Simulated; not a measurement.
# C2H9InO: a spread of methods and bases, part 2 of 2

Gaussian basis; the settings change from run to run. The steps go on from the part before.

**7. BHLYP/ANO-RCC-VTZP**

Set apart from the defaults: D3(BJ) dispersion.

in.yaml

```yaml
crystal:
  periodic: [false, false, false]
  atoms:
    - {symbol: C, position_ang: [-0.440499, 1.268820, -0.678071]}
    - {symbol: O, position_ang: [-0.312082, 0.233069, 0.278212]}
    - {symbol: C, position_ang: [0.683062, 0.505124, 1.247451]}
    - {symbol: In, position_ang: [-0.325946, -1.990224, -0.597050]}
    - {symbol: H, position_ang: [-1.237225, 0.981617, -1.362615]}
    - {symbol: H, position_ang: [-0.704502, 2.207229, -0.180197]}
    - {symbol: H, position_ang: [0.493085, 1.400920, -1.236107]}
    - {symbol: H, position_ang: [0.440939, 1.428320, 1.783438]}
    - {symbol: H, position_ang: [1.667760, 0.602932, 0.777069]}
    - {symbol: H, position_ang: [0.693489, -0.330730, 1.945348]}
    - {symbol: H, position_ang: [-1.790531, -1.783876, -1.496492]}
    - {symbol: H, position_ang: [-0.338884, -2.757180, 0.954830]}
    - {symbol: H, position_ang: [1.191835, -1.800821, -1.420815]}
basis:
  gaussian: {orbitals: ANO-RCC-VTZP}
hamiltonian: {xc: {name: BHLYP}, dispersion: d3bj}
```

Command:

```sh
$ dft run in.yaml --threads 4 --pin off --events-out ev --progress --plain --max-ram 10444MiB
```

Log:

```text
Functional definition: BHLYP
  name "BHLYP"
  cite "Becke, J. Chem. Phys. 98, 1372 (1993) doi:10.1063/1.464304"
  cite "Becke, Phys. Rev. A 38, 3098 (1988) doi:10.1103/PhysRevA.38.3098"
  cite "Lee, Yang & Parr, Phys. Rev. B 37, 785 (1988) doi:10.1103/PhysRevB.37.785"
  parameter a = 0.5
  exchange = (1 - a)*b88_x + a*exact_x
  correlation = lyp_c
2142 factors; their error is unknown
mean field evaluation 1: about -164292.2982 eV, gradient 3.9e1 eV
mean field evaluation 2: about -164293.1472 eV, gradient 3.5e1 eV
mean field evaluation 4: about -164295.5700 eV, gradient 1.9e0 eV
mean field evaluation 8: about -164295.5690 eV, gradient 7.7e-2 eV
mean field evaluation 16: about -164295.8198 eV, gradient 6.1e-5 eV
mean field -164295.81976963 eV, -6037.7600128274 hartree, gradient 6.1e-5 eV, S^2 0.000000; 0 other end points of the search recorded, 0 dependent functions left out
reference -164295.82002207 eV, -6037.7600221046 hartree; 39, 39 occupied and 245, 245 virtual orbitals, 2142 factors
Total energy: -164296.16020866 eV, -6037.7725237310 hartree
Relativity: scalar
```

It took 7.5 s on 4 threads of Intel Xeon Platinum 8488C, shared host; peak memory 0.99 GiB.

**8. B3LYP5/def2-TZVPD**

Set apart from the defaults: charge -1, multiplicity 2, atoms shaken by 0.08 Å.

in.yaml

```yaml
crystal:
  periodic: [false, false, false]
  atoms:
    - {symbol: C, position_ang: [-0.310931, 1.268559, -0.678645]}
    - {symbol: O, position_ang: [-0.278092, 0.278846, 0.253510]}
    - {symbol: C, position_ang: [0.567082, 0.450941, 1.121451]}
    - {symbol: In, position_ang: [-0.534277, -1.934816, -0.565466]}
    - {symbol: H, position_ang: [-1.245647, 1.034586, -1.390117]}
    - {symbol: H, position_ang: [-0.671432, 2.119874, -0.162758]}
    - {symbol: H, position_ang: [0.405069, 1.285347, -1.119455]}
    - {symbol: H, position_ang: [0.266534, 1.578562, 1.851308]}
    - {symbol: H, position_ang: [1.720978, 0.467821, 0.743975]}
    - {symbol: H, position_ang: [0.558751, -0.297076, 1.907650]}
    - {symbol: H, position_ang: [-1.871266, -1.780387, -1.565949]}
    - {symbol: H, position_ang: [-0.362113, -2.896547, 0.940864]}
    - {symbol: H, position_ang: [1.054385, -1.770357, -1.590855]}
basis:
  gaussian: {orbitals: def2-TZVPD}
total_charge: -1
magnetization: {spin_polarized: true, initial_magnetization: 1}
hamiltonian: {xc: {name: B3LYP5}}
output: {forces: true}
```

The command is unchanged.

Log (excerpt; [...] marks lines left out):

```text
Functional definition: B3LYP5
  name "B3LYP5"
  cite "Stephens, Devlin, Chabalowski & Frisch, J. Phys. Chem. 98, 11623 (1994) doi:10.1021/j100096a001"
  cite "Becke, Phys. Rev. A 38, 3098 (1988) doi:10.1103/PhysRevA.38.3098"
  cite "Lee, Yang & Parr, Phys. Rev. B 37, 785 (1988) doi:10.1103/PhysRevB.37.785"
  cite "Vosko, Wilk & Nusair, Can. J. Phys. 58, 1200 (1980) doi:10.1139/p80-159"
[...]
1497 factors; their error is unknown
[...]
mean field -9434.71570180 eV, -346.7194069611 hartree, gradient 2.3e-6 eV, S^2 0.750198; 10 other end points of the search recorded, 0 dependent functions left out
[...]
reference -9434.71594325 eV, -346.7194158342 hartree; 26, 25 occupied and 225, 226 virtual orbitals, 1497 factors
Total energy: -9434.71594325 eV, -346.7194158342 hartree
Atom 0 at    -0.310931     1.268559    -0.678645 Å, force   -18.300402    -0.494291     5.496078 eV/Å
[...]
Atom 3 at    -0.534277    -1.934816    -0.565466 Å, force     1.637330    -0.801270    -0.115196 eV/Å
Atom 4 at    -1.245647     1.034586    -1.390117 Å, force     2.057057     0.279492     1.103525 eV/Å
Atom 5 at    -0.671432     2.119874    -0.162758 Å, force     0.353355     1.583020     0.343173 eV/Å
Atom 6 at     0.405069     1.285347    -1.119455 Å, force    15.320782     1.066478    -9.404653 eV/Å
Atom 7 at     0.266534     1.578562     1.851308 Å, force     1.110724    -2.489434    -1.865550 eV/Å
Atom 8 at     1.720978     0.467821     0.743975 Å, force    -2.128584     0.447323     0.615685 eV/Å
Atom 9 at     0.558751    -0.297076     1.907650 Å, force    -0.192759    -0.407523     0.089509 eV/Å
Atom 10 at    -1.871266    -1.780387    -1.565949 Å, force    -0.842848     0.200943    -0.301138 eV/Å
Atom 11 at    -0.362113    -2.896547     0.940864 Å, force    -0.131330     0.436966    -0.340625 eV/Å
Atom 12 at     1.054385    -1.770357    -1.590855 Å, force    -0.705022    -0.019663     0.608132 eV/Å
Dipole moment:     0.288913     0.142758    -0.204777 e Å
```

Run time: 44 s. Hardware: 4 threads of Intel Xeon Platinum 8488C, shared host; peak memory 1.4 GiB.

Largest force 19.114 eV/Å, ⟨S²⟩ 0.750.

**9. r2SCAN50/ANO-RCC-VTZP**

in.yaml

```yaml
crystal:
  periodic: [false, false, false]
  atoms:
    - {symbol: C, position_ang: [-0.440499, 1.268820, -0.678071]}
    - {symbol: O, position_ang: [-0.312082, 0.233069, 0.278212]}
    - {symbol: C, position_ang: [0.683062, 0.505124, 1.247451]}
    - {symbol: In, position_ang: [-0.325946, -1.990224, -0.597050]}
    - {symbol: H, position_ang: [-1.237225, 0.981617, -1.362615]}
    - {symbol: H, position_ang: [-0.704502, 2.207229, -0.180197]}
    - {symbol: H, position_ang: [0.493085, 1.400920, -1.236107]}
    - {symbol: H, position_ang: [0.440939, 1.428320, 1.783438]}
    - {symbol: H, position_ang: [1.667760, 0.602932, 0.777069]}
    - {symbol: H, position_ang: [0.693489, -0.330730, 1.945348]}
    - {symbol: H, position_ang: [-1.790531, -1.783876, -1.496492]}
    - {symbol: H, position_ang: [-0.338884, -2.757180, 0.954830]}
    - {symbol: H, position_ang: [1.191835, -1.800821, -1.420815]}
basis:
  gaussian: {orbitals: ANO-RCC-VTZP}
hamiltonian: {xc: {name: r2SCAN50}}
output: {forces: true}
```

Launched as before.

Log (excerpt; [...] marks lines left out):

```text
Functional definition: r2SCAN50
  name "r2SCAN50"
  cite "Bursch, Neugebauer, Ehlert & Grimme, J. Chem. Phys. 156, 134105 (2022) doi:10.1063/5.0086040"
  cite "Furness, Kaplan, Ning, Perdew & Sun, J. Phys. Chem. Lett. 11, 8208 (2020) doi:10.1021/acs.jpclett.0c02405"
  cite "Furness, Kaplan, Ning, Perdew & Sun, J. Phys. Chem. Lett. 11, 9248 (2020) doi:10.1021/acs.jpclett.0c03077"
  parent r2scan
[...]
2142 factors; their error is unknown
[...]
mean field -164294.17433497 eV, -6037.6995442191 hartree, gradient 4.4e-5 eV, S^2 0.000000; 0 other end points of the search recorded, 0 dependent functions left out
[...]
reference -164294.17435379 eV, -6037.6995449108 hartree; 39, 39 occupied and 245, 245 virtual orbitals, 2142 factors
Total energy: -164294.17435379 eV, -6037.6995449108 hartree
Relativity: scalar
[...]
Atom 3 at    -0.325946    -1.990224    -0.597050 Å, force    -0.004153     0.109353     0.045866 eV/Å
Atom 4 at    -1.237225     0.981617    -1.362615 Å, force     0.261813     0.085564     0.231383 eV/Å
Atom 5 at    -0.704502     2.207229    -0.180197 Å, force     0.091273    -0.331607    -0.148669 eV/Å
Atom 6 at     0.493085     1.400920    -1.236107 Å, force    -0.300722    -0.073432     0.211272 eV/Å
Atom 7 at     0.440939     1.428320     1.783438 Å, force     0.063239    -0.312496    -0.197017 eV/Å
Atom 8 at     1.667760     0.602932     0.777069 Å, force    -0.351310    -0.039230     0.124532 eV/Å
Atom 9 at     0.693489    -0.330730     1.945348 Å, force    -0.011032     0.271152    -0.236167 eV/Å
Atom 10 at    -1.790531    -1.783876    -1.496492 Å, force     0.144982    -0.026931     0.086181 eV/Å
Atom 11 at    -0.338884    -2.757180     0.954830 Å, force     0.001256     0.069250    -0.156112 eV/Å
Atom 12 at     1.191835    -1.800821    -1.420815 Å, force    -0.144421    -0.018479     0.078400 eV/Å
Dipole moment:     0.171166     0.734791     0.192057 e Å
```

Run time: 17 s. Hardware: 4 threads of Intel Xeon Platinum 8488C, shared host; peak memory 1.5 GiB.

Largest force 0.528 eV/Å, dipole 3.74 D.

**10. PBEsol/def2-TZVPD**

This run has atoms shaken by 0.08 Å, density fitting with def2-universal-jkfit.

in.yaml

```yaml
crystal:
  periodic: [false, false, false]
  atoms:
    - {symbol: C, position_ang: [-0.377076, 1.314969, -0.700827]}
    - {symbol: O, position_ang: [-0.313289, 0.153094, 0.260816]}
    - {symbol: C, position_ang: [0.809572, 0.424882, 1.212494]}
    - {symbol: In, position_ang: [-0.394340, -1.901144, -0.508432]}
    - {symbol: H, position_ang: [-1.221657, 0.977400, -1.335850]}
    - {symbol: H, position_ang: [-0.700913, 2.060017, -0.274013]}
    - {symbol: H, position_ang: [0.440461, 1.326193, -1.276059]}
    - {symbol: H, position_ang: [0.428807, 1.452191, 1.663954]}
    - {symbol: H, position_ang: [1.643472, 0.682554, 0.754689]}
    - {symbol: H, position_ang: [0.657088, -0.322572, 2.004072]}
    - {symbol: H, position_ang: [-1.890211, -1.692982, -1.545019]}
    - {symbol: H, position_ang: [-0.316241, -2.636596, 1.035423]}
    - {symbol: H, position_ang: [1.089877, -1.922206, -1.378993]}
basis:
  gaussian: {orbitals: def2-TZVPD, fitting: {mean_field: def2-universal-jkfit}}
hamiltonian: {xc: {name: PBEsol}}
output: {forces: true}
```

Launched as before.

Log (excerpt; [...] marks lines left out):

```text
Functional definition: PBEsol
  name "PBEsol"
  cite "Perdew et al., Phys. Rev. Lett. 100, 136406 (2008) doi:10.1103/PhysRevLett.100.136406"
  cite "Perdew, Burke & Ernzerhof, Phys. Rev. Lett. 77, 3865 (1996) doi:10.1103/PhysRevLett.77.3865"
  parent pbesol
[...]
607 factors; integrals over basis functions are off by at most 8.7e-1 eV
[...]
mean field -9411.53753343 eV, -345.8676249844 hartree, gradient 6.2e-5 eV, S^2 0.000000; 0 other end points of the search recorded, 0 dependent functions left out
[...]
reference -9411.53760548 eV, -345.8676276320 hartree; 25, 25 occupied and 226, 226 virtual orbitals, 607 factors
Total energy: -9411.53760548 eV, -345.8676276320 hartree
Atom 0 at    -0.377076     1.314969    -0.700827 Å, force    -1.559401   -10.440296    -2.181078 eV/Å
Atom 1 at    -0.313289     0.153094     0.260816 Å, force     1.590765     2.248498    -0.048722 eV/Å
[...]
Atom 3 at    -0.394340    -1.901144    -0.508432 Å, force    -0.800939    -0.601295    -0.971721 eV/Å
Atom 4 at    -1.221657     0.977400    -1.335850 Å, force     0.189272     0.093667    -0.240863 eV/Å
Atom 5 at    -0.700913     2.060017    -0.274013 Å, force    -2.707107     8.336709     4.989936 eV/Å
Atom 6 at     0.440461     1.326193    -1.276059 Å, force     3.658708     0.468993    -2.099693 eV/Å
Atom 7 at     0.428807     1.452191     1.663954 Å, force     0.820007    -1.556982    -0.207002 eV/Å
Atom 8 at     1.643472     0.682554     0.754689 Å, force     4.628202     0.232755    -2.324788 eV/Å
Atom 9 at     0.657088    -0.322572     2.004072 Å, force     0.909462    -0.163141    -0.226832 eV/Å
Atom 10 at    -1.890211    -1.692982    -1.545019 Å, force     0.659700    -0.082324     0.597919 eV/Å
Atom 11 at    -0.316241    -2.636596     1.035423 Å, force    -0.155671    -0.096105     0.272305 eV/Å
Atom 12 at     1.089877    -1.922206    -1.378993 Å, force     0.280751     0.069555    -0.201808 eV/Å
Dipole moment:     0.223139     0.930621     0.255663 e Å
```

It took 3.4 s on 4 threads of Intel Xeon Platinum 8488C, shared host.

Largest force 10.779 eV/Å, dipole 4.76 D.

**11. The runs in one table**

```
                level  charge  multiplicity  geometry  functions  energy (eV)   time
      r2SCAN/def2-SVP       0             1   relaxed        113    -9436.485  1.6 s
     wB97M-V/def2-SVP       0             1   relaxed        113    -9433.141  5.5 s
    RPBE/x2c-TZVPPall       1             2   relaxed        279  -164291.770   26 s
      BLYP/def2-mTZVP       0             1   relaxed        125    -9439.050  1.8 s
   PBE0-DH/def2-TZVPD       0             1    shaken        251    -9432.971   14 s
   BHLYP/ANO-RCC-VTZP       0             1   relaxed        284  -164296.160  7.5 s
    B3LYP5/def2-TZVPD      -1             2    shaken        251    -9434.716   44 s
r2SCAN50/ANO-RCC-VTZP       0             1   relaxed        284  -164294.174   17 s
    PBEsol/def2-TZVPD       0             1    shaken        251    -9411.538  3.4 s
```

**12. Outcome**

What follows sums up all 2 parts.

```
                                         quantity                    value
                                             runs                        9
                                         quickest   r2SCAN/def2-SVP, 1.6 s
                                          slowest  B3LYP5/def2-TZVPD, 44 s
spread of total energies, same state and geometry              154863.0 eV
                  dipole, same state and geometry           3.71 to 3.91 D
```

**Reading.** Run time spans a factor of 27, from r2SCAN/def2-SVP to B3LYP5/def2-TZVPD. The jobs differ in tasks and options as well as level. The totals spread over 154863 eV; they can't be compared across methods or bases. Some of these runs are scalar-relativistic and others not, which shifts the totals of all-electron atoms past neon by several eV an atom and more; core potentials, where a basis has them, take the core out of the total altogether. At the PBE0-D4/def2-TZVP geometry and in the same state, the sound runs without point charges leave forces up to 0.84 eV/Å (BLYP/def2-mTZVP), against 10.8 eV/Å where the atoms were moved. At that geometry and state the dipole changes by 6 % between the lowest and highest value.
